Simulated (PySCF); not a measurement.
# UTPSSh/def2-SVPD run of CHBrF (SMILES F[CH]Br)

What is the vertical ionisation energy of CHBrF at UTPSSh/def2-SVPD? The job is set up through a Python script.

Program for the calculation: PySCF 2.14.0.

### 1 Starting point

The species is CHBrF (4 atoms), meant as a doublet with charge 0. SMILES: `F[CH]Br`. The coordinates come from a PBE0-D4/def2-TZVP relaxation.

Bond lengths: F1–C2 1.322 Å, C2–Br3 1.863 Å, C2–H4 1.086 Å. Angles: F1–C2–Br3 115.3°, F1–C2–H4 114.5°, Br3–C2–H4 116.6°.

### 2 The energy at UTPSSh/def2-SVPD

mol.xyz

```xyz
4
CHBrF
F     -0.273300    -1.047600     0.789100
C      0.224500    -0.188500    -0.084400
Br    -1.030200     0.869300    -0.965500
H      1.134400     0.306500     0.240500
```

calc.py

```python
from pyscf import gto, dft

molecule = gto.Mole()
molecule.atom = 'mol.xyz'
molecule.charge = 0
molecule.max_memory = 1860
molecule.basis = 'def2-svpd'
molecule.verbose = 4
molecule.spin = 1
molecule.build()

myscf = dft.UKS(molecule)
myscf.xc = 'tpssh'
myscf.conv_tol = 1e-10
myscf.grids.level = 4
myscf.kernel()
if not myscf.converged:
    myscf = myscf.newton().run(myscf.mo_coeff, myscf.mo_occ)

energy = myscf.e_tot
print('E(%s) = %.9f' % ('TPSSH', energy))
```

Run with:

```sh
OMP_NUM_THREADS=1 python calc.py
```

The program printed:

```text
PySCF version 2.14.0

[INPUT] num. atoms = 4
[INPUT] num. electrons = 51
[INPUT] charge = 0
[INPUT] spin (= nelec alpha-beta = 2S) = 1
[INPUT] symmetry False subgroup None
[INPUT] Mole.unit = angstrom
[INPUT] Symbol           X                Y                Z      unit          X                Y                Z       unit  Magmom
[INPUT]  1 F     -0.273300000000  -1.047600000000   0.789100000000 AA   -0.516462149844  -1.979677088094   1.491182884894 Bohr   0.0
[INPUT]  2 C      0.224500000000  -0.188500000000  -0.084400000000 AA    0.424243514965  -0.356213374481  -0.159492884913 Bohr   0.0
[INPUT]  3 Br    -1.030200000000   0.869300000000  -0.965500000000 AA   -1.946795853527   1.642738920084  -1.824530573268 Bohr   0.0
[INPUT]  4 H      1.134400000000   0.306500000000   0.240500000000 AA    2.143705315707   0.579201057179   0.454479132958 Bohr   0.0

nuclear repulsion = 155.414724046285
number of shells = 36
number of NR pGTOs = 156
number of NR cGTOs = 92
basis = def2-svpd
ecp = {}

******** <class 'pyscf.dft.uks.UKS'> ********
method = UKS
initial guess = minao
damping factor = 0
level_shift factor = 0
DIIS = <class 'pyscf.scf.diis.CDIIS'>
diis_start_cycle = 1
diis_space = 8
diis_damp = 0
SCF conv_tol = 1e-10
SCF conv_tol_grad = None
SCF max_cycles = 50
direct_scf = True
direct_scf_tol = 1e-13
number electrons alpha = 26  beta = 25
XC library pyscf.dft.libxc version 7.0.0
    S. Lehtola, C. Steigemann, M. J.T. Oliveira, and M. A.L. Marques.,  SoftwareX 7, 1–5 (2018)
XC functionals = tpssh
radial grids:
    Treutler-Ahlrichs [JCP 102, 346 (1995); DOI:10.1063/1.469408] (M4) radial grids

becke partition: Becke, JCP 88, 2547 (1988); DOI:10.1063/1.454033
pruning grids: <function nwchem_prune>
grids dens level: 4
symmetrized grids: False
atomic radii adjust function: <function treutler_atomic_radii_adjust>
small_rho_cutoff = 0
Set gradient conv threshold to 1e-05
tot grids = 103344
init E= -2711.33684007757
[... the frontier-level lines of each cycle are left out ...]


cycle= 1 E= -2712.11670460125  delta_E= -0.78  |g|= 0.285  |ddm|=  1.7
cycle= 2 E= -2712.0646992227  delta_E= 0.052  |g|= 0.48  |ddm|= 0.507
cycle= 3 E= -2712.14408417621  delta_E= -0.0794  |g|= 0.0589  |ddm|= 0.328
cycle= 4 E= -2712.14514460798  delta_E= -0.00106  |g|= 0.0128  |ddm|= 0.0469
cycle= 5 E= -2712.14520276476  delta_E= -5.82e-05  |g|= 0.00893  |ddm|= 0.0261
cycle= 6 E= -2712.14524928663  delta_E= -4.65e-05  |g|= 0.00277  |ddm|= 0.0119
cycle= 7 E= -2712.14525392315  delta_E= -4.64e-06  |g|= 0.000726  |ddm|= 0.00465
cycle= 8 E= -2712.14525438151  delta_E= -4.58e-07  |g|= 0.000204  |ddm|= 0.00162
cycle= 9 E= -2712.14525441759  delta_E= -3.61e-08  |g|= 6.47e-05  |ddm|= 0.000463
cycle= 10 E= -2712.14525442082  delta_E= -3.23e-09  |g|= 1.41e-05  |ddm|= 0.000127
cycle= 11 E= -2712.14525442098  delta_E= -1.59e-10  |g|= 5.25e-06  |ddm|= 2.83e-05
cycle= 12 E= -2712.145254421  delta_E= -2.05e-11  |g|= 1.76e-06  |ddm|= 9.12e-06
Extra cycle  E= -2712.145254421  delta_E= -5.46e-12  |g|= 1.76e-06  |ddm|= 4.01e-06
converged SCF energy = -2712.145254421  <S^2> = 0.75413626  2S+1 = 2.004132
E(TPSSH) = -2712.145254421
```

Wall time 34 s (1 thread of Arm Neoverse V2, shared host); peak memory 0.51 GiB.

### 3 The singlet cation at the same level

job.py

```python
from pyscf import gto, dft

mol = gto.Mole()
mol.atom = 'F -0.273300 -1.047600 0.789100; C 0.224500 -0.188500 -0.084400; Br -1.030200 0.869300 -0.965500; H 1.134400 0.306500 0.240500'
mol.verbose = 3
mol.basis = 'def2-svpd'
mol.charge = 1
mol.max_memory = 1860
mol.build()

mf = dft.RKS(mol, xc='tpssh')
mf.conv_tol = 1e-10
mf.grids.level = 4
mf.kernel()
if not mf.converged:
    mf = mf.newton().run(mf.mo_coeff, mf.mo_occ)

energy = mf.e_tot
print('E = %.10f Eh' % energy)
```

Run with:

```sh
OMP_NUM_THREADS=1 python job.py
```

The program printed:

```text
converged SCF energy = -2711.81032515148
E = -2711.8103251515 Eh
```

Run time: 15 s. Hardware: 1 thread of Arm Neoverse V2, shared host; peak memory 0.5 GiB.

### 4 What came out

Level: UTPSSh/def2-SVPD.

```
                                          quantity           value
                       doublet CHBrF: total energy  -2712.14525 Eh
                      doublet CHBrF: dipole moment          1.08 D
 doublet CHBrF: HOMO energy (highest over α and β)        -5.99 eV
  doublet CHBrF: LUMO energy (lowest over α and β)        -2.58 eV
                               doublet CHBrF: ⟨S²⟩           0.754
                      singlet cation: total energy  -2711.81033 Eh
                       singlet cation: HOMO energy       -15.44 eV
                       singlet cation: LUMO energy       -12.09 eV
                     singlet cation: HOMO–LUMO gap         3.35 eV
vertical ionisation energy (to the singlet cation)        9.114 eV
```

Removing an electron at fixed nuclei costs 9.11 eV (210 kcal/mol). Only the singlet of the ionised species was computed; a triplet could lie lower. Mulliken charges (singlet cation) run from -0.20 on F1 to +0.80 on C2; in a basis this large or diffuse they mean little.
